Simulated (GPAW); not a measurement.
Runs of GPAW 26.7.0 on Al3Pt2. It takes space group P-3m1 (No. 164, trigonal). The conventional cell has a = 4.207 Å, b = 4.207 Å, c = 5.189 Å, α = 90.00°, β = 90.00°, γ = 120.00°. Pt (site symmetry 3m) is surrounded by 8 Al at 2.49 to 2.69 Å. Al (site symmetry 3m) has 5 Pt at 2.49 to 2.69 Å and 3 Al at 2.87 Å as nearest neighbours. Around Al (site symmetry -3m) lie 6 Pt at 2.58 Å. The cell comes from a database or a generator and needn't be the stable form of this composition.

```tsv
task	level	potentials or basis	cell	k mesh	band path	band points	optimizer	fmax	max steps	gap on the mesh (eV)	pressure (GPa)	relaxed volume (Å³/atom)	largest force (eV/Å)
band structure	PBEsol	PAW data sets generated in the run's folder for this functional, pw	as given	6 × 6 × 4	GMKGALHA,LM,KH	100	-	-	-	-	(b)	-	(a)
relaxation of cell and atoms	PBEsol+D3(BJ)+ATM	PAW data sets generated in the run's folder for this functional, pw	relaxed	5 × 5 × 4	-	-	BFGS	0.02 eV/Å	60	none	0.1	15.58	0.01
relaxation of cell and atoms	PBEsol+D4	PAW data sets generated in the run's folder for this functional, pw	relaxed	5 × 5 × 4	-	-	BFGS	0.02 eV/Å	60	none	0.0	15.69	0.01
relaxation of cell and atoms	PBEsol+D3(BJ)	PAW data sets generated in the run's folder for this functional, pw	relaxed	5 × 5 × 4	-	-	BFGS	0.02 eV/Å	60	none	0.1	15.49	0.02
```

Alike in all rows: no spin polarisation; cutoff (eV) 600; smearing fermi-dirac 0.05 eV.

Question: Fill in the values left out.

Answer: (a) 0.10; (b) 0.3.

Caveats: the real-space grid changes only in steps as the cell moves (some runs); pairwise dispersion overbinds metals, which lowers pressure and volume (some runs).

A k mesh can miss the band edges, and the runs leave out spin-orbit coupling on Pt.

A gap of «none» marks a metal or a gap under the smearing width.

Not every run made on this cell is shown here.

Timing: 4 timed runs behind this (inputs of 5 atoms) took 2.8 to 4 min of wall time each, on one thread of AMD EPYC 7R13 (Zen 3) or Arm Neoverse V2. Among them: PBEsol band structure, 2.8 min; PBEsol+D4 cell relaxation, 3.3 min; PBEsol+D3(BJ) cell relaxation, 4 min. This isn't a like-for-like benchmark. The hosts were shared with other jobs.
